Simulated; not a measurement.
# BGeH3 (triplet): one geometry, many settings at a displaced geometry (v1)

What do other methods and options give for BGeH3 (triplet) at this geometry, and how long do they take?

Method: the settings change from run to run; program: unnamed code, Gaussian basis.

25 further runs of the same task are left out: 2 for a known fault of the program, 7 that didn't finish, 16 set aside as unsound or not needed.

**1. What is computed**

The geometry is a PBE0/def2-TZVP stationary point (not a proven minimum) with its atoms shifted at random (size 0.040 Å). No spin-orbit coupling is included. The filled d shell of Ge may be among the frozen orbitals whatever the setting's name suggests; the logs give the count.

5 atoms, charge 0, spin multiplicity 3.

Atoms are counted from 1 here; the program's logs count them from 0.

Bond lengths: Ge1–B2 1.960 Å, Ge1–H3 1.552 Å, Ge1–H4 1.536 Å, B2–H5 1.250 Å. Angles: B2–Ge1–H3 126.3°, B2–Ge1–H4 120.6°, H3–Ge1–H4 113.1°, Ge1–B2–H5 134.9°.

**2. NEVPT2(4,3)/cc-pVDZ**

File in.yaml:

```yaml
crystal:
  periodic: [false, false, false]
  atoms:
    - {symbol: Ge, position_ang: [0.001346, 0.017080, 0.257935]}
    - {symbol: B, position_ang: [0.000513, -0.183780, -1.691585]}
    - {symbol: H, position_ang: [0.048477, 1.355304, 1.043143]}
    - {symbol: H, position_ang: [-0.054300, -1.216159, 1.171810]}
    - {symbol: H, position_ang: [-0.096684, 0.601168, -2.660065]}
basis:
  gaussian: {orbitals: cc-pVDZ}
magnetization: {spin_polarized: false, initial_magnetization: 2}
correlation: {method: sc_nevpt2, electrons: outside_noble_gas, active_space: {window: {electrons: 4, orbitals: 3}}}
```

Run with:

```console
> dft run in.yaml --threads 1 --pin off --events-out ev --progress --plain --max-ram 2393MiB
```

What it wrote:

```text
Functional definition: HF
  name "HF"
  cite "Fock, Z. Phys. 61, 126 (1930) doi:10.1007/BF01340294"
  parent pbe
  exchange = exact_x
  correlation = 0
590 factors; integrals over basis functions are off by at most 1.1e-3 eV
mean field evaluation 1: about -57187.6450 eV, gradient 1.1e1 eV
mean field evaluation 2: about -57187.6658 eV, gradient 1.1e1 eV
mean field evaluation 4: about -57188.8064 eV, gradient 1.5e0 eV
mean field evaluation 8: about -57188.8267 eV, gradient 6.2e-2 eV
mean field -57188.82683555 eV, -2101.6506222273 hartree, gradient 4.4e-6 eV, S^2 2.000000; 0 other end points of the search recorded, 0 dependent functions left out
reference -57188.82683555 eV, -2101.6506222273 hartree; 21, 19 occupied and 35, 37 virtual orbitals, 590 factors
state -57188.82683555 eV, -2101.6506222273 hartree
state -57188.82683555 eV, -2101.6506222273 hartree; corrected -57192.77781347 eV, -2101.7958179878 hartree
WARN: 1 active orbitals are nearly empty or full. The corrections depend on them more than the energy does, and are more stable in an active space without them
Total energy: -57192.77781347 eV, -2101.7958179878 hartree
```

Wall time 2 s (1 thread of Arm Neoverse V2, shared host).

From the report: 9 determinants; active occupations 2.00, 1.00, 1.00. The report marks this result as in doubt.

**3. BCCD(T) on UHF/6-31G***

in.yaml, as its differences from that of step 2:

```diff
@@ -9,4 +9,4 @@
 basis:
-  gaussian: {orbitals: cc-pVDZ}
-magnetization: {spin_polarized: false, initial_magnetization: 2}
-correlation: {method: sc_nevpt2, electrons: outside_noble_gas, active_space: {window: {electrons: 4, orbitals: 3}}}
+  gaussian: {orbitals: "6-31G*"}
+magnetization: {spin_polarized: true, initial_magnetization: 2}
+correlation: {method: bccd_t, electrons: outside_noble_gas}
```

Launched as before.

What it wrote, cut to the lines that bear on the results:

```text
Functional definition: HF
  name "HF"
  cite "Fock, Z. Phys. 61, 126 (1930) doi:10.1007/BF01340294"
  parent pbe
[...]
545 factors; integrals over basis functions are off by at most 6.3e-4 eV
[...]
mean field -57181.75479321 eV, -2101.3907294650 hartree, gradient 2.0e-6 eV, S^2 2.012887; 1 other end points of the search recorded, 0 dependent functions left out
determinant -57181.75479321 eV, -2101.3907294650 hartree, with singles and doubles -57186.01305168 eV, -2101.5472175774 hartree
determinant -57179.55124167 eV, -2101.3097504395 hartree, with singles and doubles -57183.81356896 eV, -2101.4663880783 hartree
15 core orbitals not correlated: weight in the atoms' cores, before any rotation towards them, 1.000 or more for the frozen orbitals, at most 0.000 for the correlated occupied ones
reference -57181.75479321 eV, -2101.3907294650 hartree; 6, 4 occupied and 35, 37 virtual orbitals, 545 factors
second order -3.38679613 eV of doubles, -0.00000000 eV of singles
cycle   1  -4.25165522 eV  change   -1.1e-1 eV  update   1.8e-2
[...]
cycle  11  -4.26112511 eV  change   -8.3e-7 eV  update   6.8e-6
perturbative correction -0.13807655 eV, -0.0050742195 hartree
Total energy: -57186.15399487 eV, -2101.5523971442 hartree
```

Run time: 2 s. Hardware: 1 thread of Arm Neoverse V2, shared host.

From the report: ⟨S²⟩ of the determinant 2.013 (pure triplet: 2.00); correlation -4.3992 eV; largest double amplitude 0.04.

**4. MP2 on ROHF/6-31G**

in.yaml, as its differences from that of step 3:

```diff
@@ -9,4 +9,4 @@
 basis:
-  gaussian: {orbitals: "6-31G*"}
-magnetization: {spin_polarized: true, initial_magnetization: 2}
-correlation: {method: bccd_t, electrons: outside_noble_gas}
+  gaussian: {orbitals: 6-31G}
+magnetization: {spin_polarized: false, initial_magnetization: 2}
+correlation: {method: mp2, electrons: valence}
```

The command is unchanged.

What it wrote:

```text
Functional definition: HF
  name "HF"
  cite "Fock, Z. Phys. 61, 126 (1930) doi:10.1007/BF01340294"
  parent pbe
  exchange = exact_x
  correlation = 0
472 factors; integrals over basis functions are off by at most 4.4e-4 eV
mean field evaluation 1: about -57178.8481 eV, gradient 1.1e1 eV
mean field evaluation 2: about -57178.8502 eV, gradient 1.1e1 eV
mean field evaluation 4: about -57179.8729 eV, gradient 2.0e0 eV
mean field evaluation 8: about -57179.8911 eV, gradient 4.5e-3 eV
mean field -57179.89111837 eV, -2101.3222406778 hartree, gradient 7.2e-6 eV, S^2 2.000000; 0 other end points of the search recorded, 0 dependent functions left out
mean field evaluation 16: about -57179.9385 eV, gradient 6.7e-1 eV
10 core orbitals not correlated: weight in the atoms' cores, before any rotation towards them, 1.000 or more for the frozen orbitals, at most 0.000 for the correlated occupied ones
reference -57179.89111837 eV, -2101.3222406778 hartree; 11, 9 occupied and 23, 25 virtual orbitals, 472 factors
second order -6.61971086 eV of doubles, -0.03582697 eV of singles
Total energy: -57186.54665620 eV, -2101.5668271819 hartree
```

Run time: 0.6 s. Hardware: 1 thread of Arm Neoverse V2, shared host.

**5. BCCD/6-31G**

in.yaml, as its differences from that of step 4:

```diff
@@ -11,2 +11,5 @@
 magnetization: {spin_polarized: false, initial_magnetization: 2}
-correlation: {method: mp2, electrons: valence}
+hamiltonian: {xc: {name: PBE0}}
+correlation: {method: bccd, electrons: outside_noble_gas, diis_vectors: 1}
+accuracy: high
+output: {forces: true}
```

Same command.

What it wrote, cut to the lines that bear on the results:

```text
Functional definition: PBE0
  name "PBE0"
  cite "Adamo & Barone, J. Chem. Phys. 110, 6158 (1999) doi:10.1063/1.478522"
  cite "Perdew, Burke & Ernzerhof, Phys. Rev. Lett. 77, 3865 (1996) doi:10.1103/PhysRevLett.77.3865"
  parent pbe
[...]
851 factors; integrals over basis functions are off by at most 4.4e-9 eV
[...]
mean field -57221.58188448 eV, -2102.8543480734 hartree, gradient 1.6e-8 eV, S^2 2.000000; 0 other end points of the search recorded, 0 dependent functions left out
[...]
15 core orbitals not correlated: weight in the atoms' cores, before any rotation towards them, 0.997 or more for the frozen orbitals, at most 0.001 for the correlated occupied ones
reference -57179.59804849 eV, -2101.3114705584 hartree; 6, 4 occupied and 23, 25 virtual orbitals, 851 factors
second order -2.46469180 eV of doubles, -0.19013615 eV of singles
cycle   1  -3.10540338 eV  change   -4.6e-1 eV  update   6.0e-2
[...]
cycle  34  -3.33388572 eV  change  -4.3e-11 eV  update   1.1e-9
[...]
Total energy: -57182.93193421 eV, -2101.4339885989 hartree
Atom 0 at     0.001346     0.017080     0.257935 Å, force     0.041268     0.237527     0.067628 eV/Å
Atom 1 at     0.000513    -0.183780    -1.691585 Å, force    -0.228490     0.446627    -1.430141 eV/Å
Atom 2 at     0.048477     1.355304     1.043143 Å, force    -0.030411     0.107847     0.212274 eV/Å
Atom 3 at    -0.054300    -1.216159     1.171810 Å, force     0.032262    -0.204483     0.276059 eV/Å
Atom 4 at    -0.096684     0.601168    -2.660065 Å, force     0.185371    -0.587518     0.874180 eV/Å
Dipole moment:     0.008154     0.065942     0.227821 e Å
```

Wall time 13 s (1 thread of Arm Neoverse V2, shared host).

From the report: correlation -3.3339 eV; largest double amplitude 0.04.

**6. NEVPT2(4,6)/cc-pVDZ**

in.yaml, as its differences from that of step 5:

```diff
@@ -9,7 +9,5 @@
 basis:
-  gaussian: {orbitals: 6-31G}
+  gaussian: {orbitals: cc-pVDZ}
 magnetization: {spin_polarized: false, initial_magnetization: 2}
-hamiltonian: {xc: {name: PBE0}}
-correlation: {method: bccd, electrons: outside_noble_gas, diis_vectors: 1}
-accuracy: high
+correlation: {method: sc_nevpt2, electrons: outside_noble_gas, active_space: {window: {electrons: 4, orbitals: 6}, states: [{multiplicity: 3, weights: [0.5, 1]}, {multiplicity: 5, weights: [1]}], root: 0}}
 output: {forces: true}
```

Launched as before.

What it wrote, cut to the lines that bear on the results:

```text
Functional definition: HF
  name "HF"
  cite "Fock, Z. Phys. 61, 126 (1930) doi:10.1007/BF01340294"
  parent pbe
[...]
1085 factors; integrals over basis functions are off by at most 2.3e-7 eV
[...]
mean field -57188.82693472 eV, -2101.6506258718 hartree, gradient 4.9e-6 eV, S^2 2.000000; 0 other end points of the search recorded, 0 dependent functions left out
reference -57188.82693472 eV, -2101.6506258718 hartree; 21, 19 occupied and 35, 37 virtual orbitals, 1085 factors
state -57189.14425336 eV, -2101.6622871167 hartree
state -57186.92988421 eV, -2101.5809105516 hartree
state -57189.14425336 eV, -2101.6622871167 hartree; corrected -57192.95152529 eV, -2101.8022017796 hartree
state -57186.92988421 eV, -2101.5809105516 hartree; corrected -57190.66952715 eV, -2101.7183398946 hartree
state -57183.59442981 eV, -2101.4583348630 hartree
state -57183.59442981 eV, -2101.4583348630 hartree; corrected -57187.27561004 eV, -2101.5936157413 hartree
[...]
Total energy: -57192.95152529 eV, -2101.8022017796 hartree
Atom 0 at     0.001346     0.017080     0.257935 Å, force     0.023576     0.253052     0.291930 eV/Å
Atom 1 at     0.000513    -0.183780    -1.691585 Å, force    -0.271791     0.518724    -1.276779 eV/Å
Atom 2 at     0.048477     1.355304     1.043143 Å, force    -0.042545    -0.251711     0.017689 eV/Å
Atom 3 at    -0.054300    -1.216159     1.171810 Å, force     0.068139     0.117236     0.047957 eV/Å
Atom 4 at    -0.096684     0.601168    -2.660065 Å, force     0.222620    -0.637302     0.919204 eV/Å
Dipole moment:     0.007585     0.086000     0.273644 e Å
```

Wall time 6 s (1 thread of Arm Neoverse V2, shared host).

From the report: 225 determinants; active occupations (of the averaged states) 1.57, 1.01, 0.79, 0.62, 0.01, 0.00.

**7. CISD/def2-SVP**

File in.yaml:

```yaml
crystal:
  periodic: [false, false, false]
  atoms:
    - {symbol: Ge, position_ang: [0.001346, 0.017080, 0.257935]}
    - {symbol: B, position_ang: [0.000513, -0.183780, -1.691585]}
    - {symbol: H, position_ang: [0.048477, 1.355304, 1.043143]}
    - {symbol: H, position_ang: [-0.054300, -1.216159, 1.171810]}
    - {symbol: H, position_ang: [-0.096684, 0.601168, -2.660065]}
basis:
  gaussian: {orbitals: def2-SVP}
magnetization: {spin_polarized: false, initial_magnetization: 2}
hamiltonian: {pseudopotentials: {relativity: none}}
correlation: {active_space: {ras: {orbitals: [9, 2, 40], electrons: 20, max_holes: 2, max_particles: 2}, fixed_orbitals: true}}
accuracy: high
scf: {lower_state_search: off}
```

The command is unchanged.

What it wrote, cut to the lines that bear on the results:

```text
Functional definition: HF
  name "HF"
  cite "Fock, Z. Phys. 61, 126 (1930) doi:10.1007/BF01340294"
  parent pbe
[...]
1235 factors; integrals over basis functions are off by at most 4.6e-9 eV
[...]
mean field -57181.95017573 eV, -2101.3979096402 hartree, gradient 4.7e-8 eV, S^2 2.000000; 0 other end points of the search recorded, 0 dependent functions left out
reference -57181.95017573 eV, -2101.3979096402 hartree; 21, 19 occupied and 40, 42 virtual orbitals, 1235 factors
state -57189.59534438 eV, -2101.6788644061 hartree
Total energy: -57189.59534438 eV, -2101.6788644061 hartree
Checks for a lower state left out: stability, starts, cluster_reference, orbital_swaps, neighbouring_geometries, increment
```

Wall time 31 s (1 thread of Arm Neoverse V2, shared host); peak memory 0.31 GiB.

From the report: 1,094,481 determinants.

**8. All runs side by side**

Where basis and cores are those of an earlier UCCSDT(Q)/cc-pVDZ run (-57194.0340 eV), and the state is the same kind, the miss against it is given. † marks a result that the program doubts.

```csv
level,correlated,functions,energy (eV),from UCCSDT(Q) (meV),time
"NEVPT2(4,3)/cc-pVDZ †",outside noble gas,56,-57192.7778,1256.2,2 s
BCCD(T) on UHF/6-31G*,outside noble gas,56,-57186.1540,,2 s
MP2 on ROHF/6-31G,valence,44,-57186.5467,,0.6 s
BCCD/6-31G (on PBE0 orbitals),outside noble gas,44,-57182.9319,,13 s
"NEVPT2(4,6)/cc-pVDZ (lowest root of an average)",outside noble gas,56,-57192.9515,,6 s
CISD/def2-SVP,valence,61,-57189.5953,,31 s
```

**9. Outcome**

| quantity | value |
| --- | --- |
| runs | 6 |
| quickest | MP2 on ROHF/6-31G, 0.6 s |
| slowest | CISD/def2-SVP, 31 s |

What this shows: Total energies in different bases, with other cores or another treatment of relativity can't be set against each other. CISD/def2-SVP took 51 times as long as MP2 on ROHF/6-31G; the jobs differ in more than the method.
